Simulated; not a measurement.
# Au in [Xe] 4f14 5d10 6s1: an all-electron calculation

Aim: the levels, the sizes of the orbitals and the parts of the energy of neutral gold.

Method: scalar-relativistic Kohn-Sham, RPBE, spin-polarised, spherical densities, finite nucleus; open shells are filled with parallel spins first. Code: a radial shooting solver on a logarithmic mesh, Libxc functionals.

**The experiment to reproduce.**

From NIST: ionisation energy of Au 9.22555 eV.

The results are compared with them further down.

## (1) The atom as given

- element: gold (Z = 79)
- charge: 0
- electrons: 79
- configuration: [Xe] 4f14 5d10 6s1
- nuclear rms radius: 5.4371 fm

Outer shells as boxes (Hund's rule):

Au
```
[Xe] core
4f [↑↓][↑↓][↑↓][↑↓][↑↓][↑↓][↑↓]
5d [↑↓][↑↓][↑↓][↑↓][↑↓]
6s [↑ ]
```

In the logs a row gives level, spin channel, occupation and eigenvalue; Etot, Ekin, Encl (electron-nucleus), Eh (Hartree) and Exc are energies, all in hartree; err is the last residual, it the number of iterations.

## (2) The calculation

The run's settings:

```text
Z 79
configuration [Xe] 4f14 5d10 6s1
relativity scalar-relativistic
functional rpbe,pbe
spin polarised
nucleus finite rms 5.4371 fm
c 137.035999084
```

The log of the run:

```text
1s      1   1.0000       -2967.28567059
2s      1   1.0000        -523.58316360
2p      1   3.0000        -452.75901367
3s      1   1.0000        -123.57969068
3p      1   3.0000        -103.02561040
3d      1   5.0000         -81.03941046
4s      1   1.0000         -26.82062099
4p      1   3.0000         -20.07848516
4d      1   5.0000         -11.97348560
4f      1   7.0000          -2.97635824
5s      1   1.0000          -3.97409775
5p      1   3.0000          -2.19307071
5d      1   5.0000          -0.25454101
6s      1   1.0000          -0.21989222
1s      2   1.0000       -2967.28513000
2s      2   1.0000        -523.58314875
2p      2   3.0000        -452.75894809
3s      2   1.0000        -123.57945477
3p      2   3.0000        -103.02538687
3d      2   5.0000         -81.03929887
4s      2   1.0000         -26.82032618
4p      2   3.0000         -20.07809321
4d      2   5.0000         -11.97299323
4f      2   7.0000          -2.97584752
5s      2   1.0000          -3.97436951
5p      2   3.0000          -2.19277069
5d      2   5.0000          -0.24370805
6s      2   0.0000          -0.19276986
Etot -19008.167423602463
Ekin 21255.92379533832
Encl -47287.547524417096
Eh 7386.2427883156715
Exc -362.7864828393574
err 1.4440166743855603e-08
it 16
```

## (3) Orbitals and density

Radial moments (bohr):

| level | occupation | energy (eV) | <r> | outermost maximum (interpolated) | 90 % within | nodes |
| --- | --- | --- | --- | --- | --- | --- |
| 1s up | 1 | -80744 | 0.01687 | 0.0104 | 0.0308 | 0 |
| 1s down | 1 | -80744 | 0.01687 | 0.0104 | 0.0308 | 0 |
| 2s up | 1 | -14247.4 | 0.07113 | 0.0602 | 0.111 | 1 |
| 2s down | 1 | -14247.4 | 0.07113 | 0.0602 | 0.111 | 1 |
| 2p up | 3 | -12320.2 | 0.06424 | 0.0498 | 0.105 | 0 |
| 2p down | 3 | -12320.2 | 0.06424 | 0.0498 | 0.105 | 0 |
| 3s up | 1 | -3362.8 | 0.1839 | 0.170 | 0.270 | 2 |
| 3s down | 1 | -3362.8 | 0.1839 | 0.170 | 0.270 | 2 |
| 3p up | 3 | -2803.5 | 0.1851 | 0.169 | 0.277 | 1 |
| 3p down | 3 | -2803.5 | 0.1851 | 0.169 | 0.277 | 1 |
| 3d up | 5 | -2205.2 | 0.1677 | 0.138 | 0.260 | 0 |
| 3d down | 5 | -2205.2 | 0.1677 | 0.138 | 0.260 | 0 |
| 4s up | 1 | -729.83 | 0.4071 | 0.383 | 0.583 | 3 |
| 4s down | 1 | -729.82 | 0.4071 | 0.383 | 0.583 | 3 |
| 4p up | 3 | -546.36 | 0.4335 | 0.403 | 0.628 | 2 |
| 4p down | 3 | -546.35 | 0.4335 | 0.403 | 0.628 | 2 |
| 4d up | 5 | -325.82 | 0.4583 | 0.410 | 0.684 | 1 |
| 4d down | 5 | -325.80 | 0.4583 | 0.410 | 0.684 | 1 |
| 5s down | 1 | -108.15 | 0.9275 | 0.848 | 1.33 | 4 |
| 5s up | 1 | -108.14 | 0.9276 | 0.848 | 1.33 | 4 |
| 4f up | 7 | -80.991 | 0.4986 | 0.376 | 0.801 | 0 |
| 4f down | 7 | -80.977 | 0.4986 | 0.376 | 0.801 | 0 |
| 5p up | 3 | -59.676 | 1.074 | 0.953 | 1.56 | 3 |
| 5p down | 3 | -59.668 | 1.073 | 0.953 | 1.56 | 3 |
| 5d up | 5 | -6.926 | 1.629 | 1.22 | 2.60 | 2 |
| 5d down | 5 | -6.632 | 1.607 | 1.21 | 2.55 | 2 |
| 6s up | 1 | -5.984 | 2.865 | 2.32 | 4.34 | 5 |
| 6s down | 0 | -5.246 | 2.910 | 2.31 | 4.45 | 5 |

The radial density on a logarithmic grid:

| r (bohr) | 4πr²ρ (e/bohr) |
| --- | --- |
| 0.000636 | 5.240 |
| 0.00100 | 10.44 |
| 0.00160 | 20.28 |
| 0.00252 | 36.89 |
| 0.00400 | 62.08 |
| 0.00632 | 90.60 |
| 0.0100 | 108.8 |
| 0.0159 | 103.4 |
| 0.0250 | 99.15 |
| 0.0398 | 134.5 |
| 0.0628 | 140.9 |
| 0.0998 | 116.4 |
| 0.158 | 135.0 |
| 0.251 | 76.29 |
| 0.395 | 88.78 |
| 0.624 | 38.41 |
| 0.992 | 20.15 |
| 1.56 | 8.753 |
| 2.49 | 2.225 |
| 3.93 | 0.3531 |
| 6.25 | 0.02016 |

Radial Coulomb (F) and exchange (G) integrals, eV:

| integral | shells | value |
| --- | --- | --- |
| F0 | 6s, 6s | 8.604 |
| F0 | 6s, 5d | 10.321 |
| G2 | 6s, 5d | 2.541 |
| F0 | 6s, 5p | 10.936 |
| G1 | 6s, 5p | 0.682 |
| F0 | 6s, 4f | 11.448 |
| G3 | 6s, 4f | 0.249 |
| F0 | 5d, 5d | 15.274 |
| F2 | 5d, 5d | 7.675 |
| F4 | 5d, 5d | 5.006 |

X-ray form factor f at sin θ/λ (1/Å): 0.05: 77.93, 0.15: 71.33, 0.25: 63.18, 0.4: 52.57, 0.6: 42.17, 1: 28.49, 1.5: 18.91.

## (4) Summary of results

```
                        quantity                   value
                    total energy     -19008.1674 hartree
exchange-correlation share of it                  1.91 %
                            −T/E                  1.1183
          highest occupied level        6s up, -5.984 eV
    most extended occupied level  6s up, <r> = 2.87 bohr
 radius at density 0.001 e/bohr³               4.27 bohr
    maxima of the radial density                       4
         ionisation energy, NIST         9.226 (exp.) eV
```

What this shows: The radial density shows 4 maxima for 6 occupied principal shells; where shells overlap, one shows as a shoulder or not at all. −T/E is 1.118: with relativity the kinetic term as defined here no longer equals −E. Minus the highest eigenvalue, 5.984 eV, is 65 % of the tabulated ionisation energy (9.226 eV); the potential of a semilocal functional falls off too fast, so its top eigenvalue is too shallow. 

Run time: the run behind this took 0.32 s on one thread (processor not recorded).
